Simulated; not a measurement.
SrMg:

```
Sr Mg
1.0
     3.90000    0.00000    0.00000
     0.00000    3.90000    0.00000
     0.00000    0.00000    3.90000
Sr Mg
1 1
Cartesian
  1.9500 1.9500 1.9500
  0.0000 0.0000 0.0000
```

* Program: an electronic-structure code
* Task: relaxation of cell and atoms
* Functional: LDA
* Potentials or basis: built-in PAW
* Cutoff: 420 eV (not typed: the program's choice for these potentials)
* k mesh: 5 × 5 × 5
* Occupations: fermi-dirac, width 0.05 eV
* Spin: no spin polarisation

At the start: volume 29.66 Å³/atom.

Task: Where does the relaxation end?

Result: It ends after 5 steps and the volume is 33.28 Å³/atom (+12.2 %); space group Pm-3m (No. 221, to 0.05 Å).

The path:
```
step  energy change (eV)  largest force (eV/Å)  volume (Å³)
   1              0.0000                0.0000        59.32
   2             -0.0659                0.0000        64.42
   3             -0.0713                0.0000        66.26
   4             -0.0714                0.0000        66.57
   5             -0.0717                0.0000        66.57
```

Final structure:
```xyz
2
Lattice="4.0528 0.0000 0.0000 0.0000 4.0528 0.0000 0.0000 0.0000 4.0528" Properties=species:S:1:pos:R:3 pbc="T T T"
Sr    2.0264    2.0264    2.0264
Mg    0.0000    0.0000    0.0000
```

Caveat: the plane-wave basis is chosen anew once the cell has moved, so the energies of steps on either side of that aren't comparable; the PAW data sets come from PBE, with cores solved anew for the run's functional, which leaves a small shift of forces and pressure.

Run time: the LDA cell relaxation behind this (2 atoms in its input) took 2.1 s of wall time on 2 threads of Arm Neoverse V1, with a peak memory of 0.28 GiB. Command: `dft run input.yaml --threads 2 --pin off --max-ram 5632MiB --backend cpu --events-out ev --progress --plain --runs-dir out`. The host was shared, and the program was a development build.
